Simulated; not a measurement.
# ZrOs: stress in a strained cell

ZrOs is deformed so: zz strain of -2 %. What stress and forces result, by LAPW, PAW and all-electron datasets made for the crystal?

Method: DFT LDA, scalar-relativistic.

### Step 1. The starting structure

It takes space group Pm-3m (No. 221, cubic). Conventional cell: a = 3.263 Å, b = 3.263 Å, c = 3.263 Å, α = 90.00°, β = 90.00°, γ = 90.00°. Zr (site symmetry m-3m) is surrounded by 8 Os at 2.83 Å. Around Os (site symmetry m-3m) lie 8 Zr at 2.83 Å.

Coordinates:

```cif
data_structure
_symmetry_space_group_name_H-M 'P 1'
_symmetry_Int_Tables_number 1
_cell_length_a 3.2630
_cell_length_b 3.2630
_cell_length_c 3.2630
_cell_angle_alpha 90.000
_cell_angle_beta 90.000
_cell_angle_gamma 90.000
_cell_volume 34.74
loop_
_atom_site_label
_atom_site_type_symbol
_atom_site_fract_x
_atom_site_fract_y
_atom_site_fract_z
_atom_site_occupancy
Zr1 Zr 0.50000 0.50000 0.50000 1
Os1 Os 0.00000 0.00000 0.00000 1
```

Atoms are numbered in the order of the input: Zr1, Os2.

### Step 2. After the deformation

Space group Pm-3m before, P4/mmm after.

### Step 3. LAPW, all electrons

Input file input.yaml:

```yaml
crystal:
  lattice:
    - [3.263, 0.0, 0.0]
    - [0.0, 3.263, 0.0]
    - [0.0, 0.0, 3.19774]
  atoms:
    - { symbol: Zr, position: [0.5, 0.5, 0.5] }
    - { symbol: Os, position: [0.0, 0.0, 0.0] }
kpoints:
  mp_grid: { grid: [13, 13, 13] }
  band_path:
    path:
      - [0.0, 0.0, 0.0]
      - [0.0, 0.5, 0.0]
      - [0.5, 0.5, 0.0]
      - [0.0, 0.0, 0.0]
      - [0.0, 0.0, 0.5]
      - [0.0, 0.5, 0.5]
      - [0.5, 0.5, 0.5]
      - [0.0, 0.0, 0.5]
      - [0.0, 0.5, 0.0]
    npoints: 5
scf:
  occupations: { method: fermi_dirac, width: 0.03 }
hamiltonian:
  xc: lda
  pseudopotentials: { kind: all_electron, lapw: { basis_error: 0.00025 } }
output:
  forces: true
  stress: true
  eigenvalues: true
```

Launch:

```
> dft run input.yaml --threads 1 --pin off --max-ram 3072MiB --backend cpu --events-out ev --progress --plain --runs-dir out
```

What it wrote:

```text
LAPW: plane waves up to 8.481 Å⁻¹, error target 2.5e-4 eV per atom; small_component_spin mean_spin; Zr in spheres of 1.346 Å, 30 of its electrons in bands, Dirac shells []; Os in spheres of 1.461 Å, 40 of its electrons in bands, Dirac shells []
Engine: dft
Pseudopotentials: kind: all_electron
Pseudopotential: Zr, LAPW, valence charge 30, Koelling and Harmon's equation, gaussian nucleus
Pseudopotential: Os, LAPW, valence charge 40, Koelling and Harmon's equation, gaussian nucleus
Functional definition: SPW92
  exchange = slater_x
  correlation = pw_c
Crystal: 2 atoms, lattice volume = 34.047 Å³
Basis set: ecut = 274.069449760678 eV, 365 PW (Γ), exchange–correlation at level 2
Bands: 42, of which v1, the nominal top of the filled ones, is band 35 counted from 1 (34 counted from 0)
Symmetry: 16 space group operations
Space group: P4/mmm (ITA 123), of the structure as read, at distance tolerance 3.2e-5 Å
k-points: 196 of 2197
Non-local potential: Zr, projectors of the file, none
Non-local potential: Os, projectors of the file, none
Initial density: superposition of atomic densities (chi_scale 0.1, normalization cell, long waves kept (reshape's long-wave potential 0.00 eV rms))
Initial wavefunctions: plane waves of lowest kinetic energy (no species holds an atomic orbital)
Functional: x = slater, c = lda
iter 1 solved again at ethr=4.95e-4 eV; its pass at ethr=1.00e-1 eV (dr2=3.46e-1 eV) is discarded
SCF iter   1: F=—  HF=-566982.245038 eV  |F-HF|=—  |Δ(HF+E_count)|=         —  Δρ=2.78e-2  dr2=3.47e-1  ethr=4.95e-4  ⟨swp⟩=2.5  Hψ=50473  notcnv=0
preconditioner: auto → Kerker (q_TF=auto, 3.077 Å⁻¹)  [metal: Δε(μ)=0.009 eV  Ē_g=15.470 eV  σ=0.030 eV  W_gap=0.07  n_scr=18 (ndim 8)  ℏωp=27.0 eV  f_vac=0.000  D(μ)=0.65/eV (n_scr^D=0)]
SCF iter   2: F=—  HF=-566982.032730 eV  |F-HF|=—  |Δ(HF+E_count)|=   2.12e-1  Δρ=2.05e-2  dr2=2.65e-1  ethr=4.95e-4  ⟨swp⟩=2.0  Hψ=26056  notcnv=0
SCF iter   3: F=—  HF=-566982.023059 eV  |F-HF|=—  |Δ(HF+E_count)|=   9.67e-3  Δρ=1.06e-2  dr2=3.12e-2  ethr=3.78e-4  ⟨swp⟩=2.0  Hψ=24849  notcnv=0
SCF iter   4: F=—  HF=-566981.974622 eV  |F-HF|=—  |Δ(HF+E_count)|=   4.84e-2  Δρ=8.73e-3  dr2=5.18e-2  ethr=4.45e-5  ⟨swp⟩=2.0  Hψ=26007  notcnv=0
iter 5 solved again at ethr=3.32e-6 eV; its pass at ethr=4.45e-5 eV (dr2=2.33e-3 eV) is discarded
SCF iter   5: F=—  HF=-566981.969456 eV  |F-HF|=—  |Δ(HF+E_count)|=         —  Δρ=2.15e-3  dr2=2.32e-3  ethr=3.32e-6  ⟨swp⟩=2.0  Hψ=40317  notcnv=0
the basis was enlarged: its passes take 2.1 MiB over the memory plan, 1 of 1 planned eigensolver slots
SCF iter   6: F=—  HF=-566981.968948 eV  |F-HF|=—  |Δ(HF+E_count)|=   5.09e-4  Δρ=9.08e-4  dr2=2.28e-4  ethr=3.32e-6  ⟨swp⟩=2.0  Hψ=24693  notcnv=0
SCF iter   7: F=—  HF=-566981.968879 eV  |F-HF|=—  |Δ(HF+E_count)|=   6.82e-5  Δρ=5.55e-4  dr2=1.42e-4  ethr=3.26e-7  ⟨swp⟩=2.0  Hψ=24693  notcnv=0
SCF iter   8: F=—  HF=-566981.968866 eV  |F-HF|=—  |Δ(HF+E_count)|=   1.38e-5  Δρ=2.48e-4  dr2=3.09e-5  ethr=2.03e-7  ⟨swp⟩=2.0  Hψ=24693  notcnv=0
SCF iter   9: F=—  HF=-566981.968862 eV  |F-HF|=—  |Δ(HF+E_count)|=   3.41e-6  Δρ=3.48e-5  dr2=5.10e-7  ethr=4.42e-8  ⟨swp⟩=2.0  Hψ=24693  notcnv=0
SCF iter  10: F=-566981.968862 eV  HF=-566981.968862 eV  |F-HF|=8.27e-9  |Δ(HF+E_count)|=   2.83e-8  Δρ=7.98e-6  dr2=2.36e-8  ethr=7.29e-10  ⟨swp⟩=2.0  Hψ=24693  notcnv=0
SCF 1 converged in 10 iterations: F = -566981.968862 eV  dr2 = 2.36e-8
NSCF: frozen V_eff on 41 k-points
SCF converged after 10 iterations
Free energy (F): -566981.968862 eV
Harris-Foulkes:  -566981.968862 eV  (|F-HF|=8.27e-9)
Internal energy: -566981.967180 eV  (E = F + TS)
E sigma→0 (E₀):  -566981.968021 eV
Entropy (-TS):   -0.001682 eV (-0.841 meV/atom)
Fermi energy:    24.010965 eV
--- Per-component energies (eV) ---
  E_band       = -6722.247496
  E_kinetic    = 629877.975688
  E_xc         = -11995.628844
  E_electrostatic = -1184864.314024  (all electrons and nuclei)
  E_smearing   = -0.001682  (= −TS)
  E_closure    = 0.000000  (closes the sum)
  E_atoms      = -566960.348418  (free atoms, spherical and without spin; not in F)
  Σ components = -566981.968862   (vs F -566981.968862, Δ=0.00e0)
  Basis errors (estimates in eV, not in F): energy 6.0e-5 per atom: plane waves 5.0e-5 (2.6e-5 summed), levels above the bands 1.2e-126, relativity 6.8e-9, radial functions 1.1e-5, core shells 8.4e-8; eigenvalues (radial functions only) 6.4e-7; not estimated: angular momenta, meshes, grids; target (lapw.basis_error) 2.5e-4; muffin-tin radii Zr 1.346 Å, Os 1.461 Å
--- Forces (eV/Å), atoms counted from 1 ---
  atom   1  Zr    -0.00000000     0.00000000     0.00000000
  atom   2  Os    -0.00000000    -0.00000000     0.00000000
  max |Σ_I F_I| component: 9.47e-30 eV/Å
--- Stress (GPa, compression-positive) ---
       -4.604825       0.000000       0.000000
        0.000000      -4.604825       0.000000
        0.000000       0.000000      -0.251295
  P = ⅓ Tr σ = -3.1536 GPa (-31.536 kbar)
--- Band table (eV; the first three rows and the last of 196) ---
  k-point 0: bands = ["-373.2074", "-286.8021", "-286.8012", "-286.8012", "-242.6264", "-242.6192", "-242.5527", "-242.5459", "-242.5459", "-144.6227", "-144.6224", "-144.6136", "-144.6136", "-144.6124", "-61.9557", "-24.5620", "-22.6222", "-22.6222", "-22.6159", "-22.5769", "-22.5769", "-22.5761", "-22.5235", "-21.3305", "-21.3305", "-21.3038", "-2.4792", "-2.4792", "-2.4429", "15.9467", "18.6335", "18.6767", "22.2369", "22.4401", "22.4401", "25.9904", "26.3003", "29.3117", "29.3117", "29.3521", "32.0352", "32.0352"]
  k-point 1: bands = ["-373.2074", "-286.8021", "-286.8012", "-286.8012", "-242.6264", "-242.6192", "-242.5527", "-242.5459", "-242.5459", "-144.6227", "-144.6224", "-144.6136", "-144.6136", "-144.6124", "-61.9555", "-24.5606", "-22.6222", "-22.6222", "-22.6160", "-22.5769", "-22.5769", "-22.5761", "-22.5235", "-21.3299", "-21.3299", "-21.3074", "-2.4811", "-2.4780", "-2.4780", "16.0847", "18.6969", "18.7914", "22.2808", "22.4161", "22.4161", "26.0656", "26.1208", "28.7078", "28.7078", "29.2414", "32.1113", "32.7776"]
  k-point 2: bands = ["-373.2074", "-286.8021", "-286.8012", "-286.8012", "-242.6264", "-242.6192", "-242.5527", "-242.5459", "-242.5459", "-144.6227", "-144.6224", "-144.6136", "-144.6136", "-144.6124", "-61.9550", "-24.5567", "-22.6222", "-22.6222", "-22.6163", "-22.5768", "-22.5768", "-22.5762", "-22.5235", "-21.3281", "-21.3281", "-21.3173", "-2.5856", "-2.4749", "-2.4749", "16.4851", "18.8846", "19.1132", "22.3560", "22.3560", "22.4081", "25.6285", "26.2644", "27.6548", "27.6548", "28.9344", "31.1148", "34.2454"]
  k-point 195: bands = ["-373.2074", "-286.8021", "-286.8012", "-286.8012", "-242.6264", "-242.6192", "-242.5527", "-242.5459", "-242.5459", "-144.6227", "-144.6224", "-144.6136", "-144.6136", "-144.6124", "-61.9481", "-24.4317", "-22.6235", "-22.6235", "-22.6176", "-22.5762", "-22.5762", "-22.5755", "-22.5224", "-21.3915", "-21.3914", "-21.3873", "-2.9410", "-2.8789", "-2.8770", "20.8682", "21.0269", "21.0783", "21.7877", "21.8144", "21.9190", "24.5771", "24.7208", "28.2532", "29.1506", "29.3112", "34.2831", "34.9814"]
```

Wall time 1.8 min (1 thread of Arm Neoverse V1, shared host); peak memory 0.96 GiB.

Read from it: pressure -3.15 GPa; no gap.

### Step 4. PAW with frozen cores

Input file input.yaml:

```yaml
crystal:
  lattice:
    - [3.263, 0.0, 0.0]
    - [0.0, 3.263, 0.0]
    - [0.0, 0.0, 3.19774]
  atoms:
    - { symbol: Zr, position: [0.5, 0.5, 0.5] }
    - { symbol: Os, position: [0.0, 0.0, 0.0] }
kpoints:
  mp_grid: { grid: [13, 13, 13] }
scf:
  occupations: { method: fermi_dirac, width: 0.03 }
hamiltonian:
  xc: lda
  pseudopotentials: { kind: paw }
output:
  forces: true
  stress: true
  eigenvalues: true
  efg: { contact_densities: true }
  write_density: true
  write_potential: true
  elf: true
  volumetric_format: npy
```

Launch:

```
> dft run input.yaml --threads 1 --pin off --max-ram 3072MiB --backend cpu --events-out ev --progress --plain --runs-dir out
```

What it wrote:

```text
Zr, Os: output.efg is read without spin–orbit coupling, which moves field gradients at and beside such atoms by some per cent and up to a factor of two; PAW files take it under magnetization.noncollinear and magnetization.spin_orbit
Engine: dft
Pseudopotentials: kind: paw
Pseudopotential: Zr, paw, valence charge 12, recommended cutoff 420 eV (normal)
Pseudopotential: Os, paw, valence charge 16, recommended cutoff 420 eV (normal)
Functional definition: SPW92
  exchange = slater_x
  correlation = pw_c
Crystal: 2 atoms, lattice volume = 34.047 Å³
Basis set: ecut = 420 eV, 683 PW (Γ)
Bands: 18, of which v1, the nominal top of the filled ones, is band 14 counted from 1 (13 counted from 0)
Symmetry: 16 space group operations
Space group: P4/mmm (ITA 123), of the structure as read, at distance tolerance 3.2e-5 Å
k-points: 196 of 2197
Non-local potential: Zr, projectors of the file, l = 0: 3, l = 1: 2, l = 2: 2, l = 3: 2
Non-local potential: Os, projectors of the file, l = 0: 3, l = 1: 2, l = 2: 2, l = 3: 1
PAW form: soft (Blöchl's): semilocal exchange-correlation on the pseudo side does not see the compensation charge
PAW frozen core: Zr, regenerated for the run's functional, and the local potential with it (the file was generated under x = pbe(κ = 0.804, μ = 0.2195149727645171), c = pbe(β = 0.06672455060314922))
PAW frozen core: Os, regenerated for the run's functional, and the local potential with it (the file was generated under x = pbe(κ = 0.804, μ = 0.2195149727645171), c = pbe(β = 0.06672455060314922))
PAW one-centre angular grid: Zr, 590 points (default); XC on 64 Gauss nodes
PAW one-centre angular grid: Os, 590 points (default); XC on 64 Gauss nodes
Initial density: superposition of atomic densities (neutral atoms: chi_scale 0, normalization atom), corrected by the library's trained network
Initial wavefunctions: pseudopotential atomic-orbital guess
Functional: x = slater, c = lda
SCF iter   1: F=—  HF=-15197.017856 eV  |F-HF|=—  |Δ(HF+E_count)|=         —  Δρ=7.81e-3  dr2=2.06e-2  ethr=1.77e-3  ⟨swp⟩=4.5  Hψ=14570  notcnv=0
preconditioner: auto → none  [metal: Δε(μ)=0.030 eV  Ē_g=5.308 eV  σ=0.030 eV  W_gap=0.24  n_scr=6 (ndim 8)  ℏωp=22.0 eV  f_vac=0.000  D(μ)=0.56/eV (n_scr^D=0)  sad-step TF]
SCF iter   2: F=—  HF=-15197.016734 eV  |F-HF|=—  |Δ(HF+E_count)|=   1.12e-3  Δρ=4.77e-3  dr2=9.39e-3  ethr=7.37e-5  ⟨swp⟩=1.0  Hψ=5100  notcnv=0
SCF iter   3: F=—  HF=-15197.015401 eV  |F-HF|=—  |Δ(HF+E_count)|=   1.33e-3  Δρ=4.48e-4  dr2=6.01e-5  ethr=3.35e-5  ⟨swp⟩=2.0  Hψ=3789  notcnv=0
SCF iter   4: F=—  HF=-15197.015399 eV  |F-HF|=—  |Δ(HF+E_count)|=   2.49e-6  Δρ=9.15e-5  dr2=2.09e-6  ethr=2.14e-7  ⟨swp⟩=2.0  Hψ=4483  notcnv=0
iter 5 did not close the SCF: its close was put off for the readings that it lacked (scf_convergence_deferred on its scf_iter line)
SCF iter   5: F=-15197.015398 eV  HF=-15197.015398 eV  |F-HF|=3.68e-9  |Δ(HF+E_count)|=   6.07e-7  Δρ=1.12e-5  dr2=1.87e-8  ethr=7.47e-9  ⟨swp⟩=2.1  Hψ=5581  notcnv=0
SCF iter   6: F=-15197.015398 eV  HF=-15197.015398 eV  |F-HF|=2.49e-10  |Δ(HF+E_count)|=  5.73e-10  Δρ=1.48e-6  dr2=4.30e-10  ethr=6.69e-11  ⟨swp⟩=4.7  Hψ=18943  notcnv=0
SCF 1 converged in 6 iterations: F = -15197.015398 eV  dr2 = 4.30e-10
SCF converged after 6 iterations
Free energy (F): -15197.015398 eV
Harris-Foulkes:  -15197.015398 eV  (|F-HF|=2.49e-10)
Internal energy: -15197.013715 eV  (E = F + TS)
E sigma→0 (E₀):  -15197.014557 eV
Entropy (-TS):   -0.001683 eV (-0.841 meV/atom)
Fermi energy:    20.038758 eV
--- Per-component energies (eV) ---
  E_band       = -178.111478
  E_kinetic    = 900.892712
  E_local      = -1524.232743  (includes V_loc(G=0)·N_el)
  E_nonlocal   = 88.278766
  E_hartree    = 566.522942
  E_xc         = -427.336746
  E_vxc        = -476.808342  (∫ρ·V_xc dr)
  E_paw        = -11596.717485  (= ΣΔE_a)
  E_vpaw       = -299.287698  (= ΣTr[D̂ρ^β])
  E_aug_tail   = -0.000056  (compensation charges beyond the density's cutoff)
  E_ewald      = -3205.154241
  E_core_change = 0.733135  (= ΣΔE_core)
  E_smearing   = -0.001683  (= −TS)
  E_closure    = 0.000000  (closes the sum)
  Σ components = -15197.015398   (vs F -15197.015398, Δ=0.00e0)
--- Forces (eV/Å), atoms counted from 1 ---
  atom   1  Zr     0.00000000     0.00000000     0.00000000
  atom   2  Os    -0.00000000    -0.00000000     0.00000000
  max |Σ_I F_I| component: 1.54e-29 eV/Å
--- Stress (GPa, compression-positive) ---
       -4.626030       0.000000       0.000000
        0.000000      -4.626030       0.000000
        0.000000       0.000000      -0.269925
  P = ⅓ Tr σ = -3.1740 GPa (-31.740 kbar)
--- PAW observables at the nuclei: V_zz in 10²¹ V/m², potentials from the cell's mean, atoms counted from 1 ---
  atom   1  Zr V_zz =    +0.294099   η = 0.0000   by run symmetry: allowed
            electrostatic potential = -5937.393414 V   contact ρ = 488389.925894 e/Å³
  atom   2  Os V_zz =    -4.499713   η = 0.0000   by run symmetry: allowed
            electrostatic potential = -15462.240092 V   contact ρ = 10272547.468906 e/Å³
--- Band table (eV; the first three rows and the last of 196) ---
  k-point 0: bands = ["-65.9295", "-28.5409", "-25.3037", "-25.3037", "-25.2759", "-6.4565", "-6.4565", "-6.4201", "11.9721", "14.6609", "14.7044", "18.2663", "18.4699", "18.4699", "22.0178", "22.3274", "25.3380", "25.3380"]
  k-point 1: bands = ["-65.9294", "-28.5395", "-25.3031", "-25.3031", "-25.2796", "-6.4583", "-6.4553", "-6.4553", "12.1101", "14.7244", "14.8190", "18.3102", "18.4459", "18.4459", "22.0929", "22.1481", "24.7345", "24.7345"]
  k-point 2: bands = ["-65.9289", "-28.5355", "-25.3013", "-25.3013", "-25.2896", "-6.5629", "-6.4521", "-6.4521", "12.5107", "14.9121", "15.1408", "18.3859", "18.3859", "18.4377", "21.6562", "22.2916", "23.6820", "23.6820"]
  k-point 195: bands = ["-65.9220", "-28.4091", "-25.3654", "-25.3653", "-25.3602", "-6.9178", "-6.8557", "-6.8538", "16.8971", "17.0559", "17.1070", "17.8155", "17.8422", "17.9468", "20.6042", "20.7484", "24.2786", "25.1761"]
```

Wall time 9.8 s (1 thread of Arm Neoverse V1, shared host); peak memory 0.46 GiB.

In short: pressure -3.17 GPa; no gap; Vzz Zr1 0.29 (η = 0.00), Os2 -4.50 (η = 0.00) (10²¹ V/m²).

Density in a lattice plane of the grid's cell (edges 3.26 and 3.20 Å, at 0.000 of the third edge), which holds Os.

Ten even steps from ' ' (0.17 e/Å³) to '@' (7.91 e/Å³):
```
@@@@@@%%++--..                      ..--++%%@@@@
@@@@%%**==::..                      ..::==**%%@@
##****++--::..                      ..::--++****
====--::....                          ....::--==
........                                  ......
                                                
                                                
                                                
                                                
                                                
                                                
                                                
                                                
                                                
........                                  ......
====--::....                          ....::--==
##****++--::..                      ..::--++****
@@@@%%**==::..                      ..::==**%%@@
@@@@@@%%++--..                      ..--++%%@@@@
@@@@@@%%**--..                      ..--**%%@@@@
```
Columns run along the first of these edges and rows up along the second, over one cell in 24 and 20 even steps from the bottom left corner. Atoms in the plane (fractional): Os at (0.00, 0.00).

ELF in the same plane.

Values, 12 rows by 12 columns:
```
0.48 0.62 0.64 0.37 0.24 0.36 0.45 0.36 0.24 0.37 0.64 0.62
0.61 0.63 0.56 0.36 0.31 0.40 0.46 0.40 0.31 0.36 0.56 0.63
0.37 0.38 0.35 0.34 0.38 0.42 0.42 0.42 0.38 0.34 0.35 0.38
0.20 0.23 0.31 0.38 0.39 0.35 0.33 0.35 0.39 0.38 0.31 0.23
0.32 0.35 0.40 0.42 0.36 0.27 0.23 0.27 0.36 0.42 0.40 0.35
0.46 0.47 0.47 0.43 0.34 0.23 0.19 0.23 0.34 0.43 0.47 0.47
0.32 0.35 0.40 0.42 0.36 0.27 0.23 0.27 0.36 0.42 0.40 0.35
0.20 0.23 0.31 0.38 0.39 0.35 0.33 0.35 0.39 0.38 0.31 0.23
0.37 0.38 0.35 0.34 0.38 0.42 0.42 0.42 0.38 0.34 0.35 0.38
0.61 0.63 0.56 0.36 0.31 0.40 0.46 0.40 0.31 0.36 0.56 0.63
0.48 0.62 0.64 0.37 0.24 0.36 0.45 0.36 0.24 0.37 0.64 0.62
0.24 0.49 0.62 0.36 0.20 0.33 0.44 0.33 0.20 0.36 0.62 0.49
```
Columns run along the first of these edges and rows up along the second, over one cell in 12 and 12 even steps from the bottom left corner. Atoms in the plane (fractional): Os at (0.00, 0.00).

Both are smooth fields of the valence electrons: close to the nuclei they are not physical.

Outside the cores ELF peaks at 0.47 on the Os–Os line, 1.6 Å from Os; 0.46 between the atoms, 1.6 Å from Os.

[end of part 1 of 2]
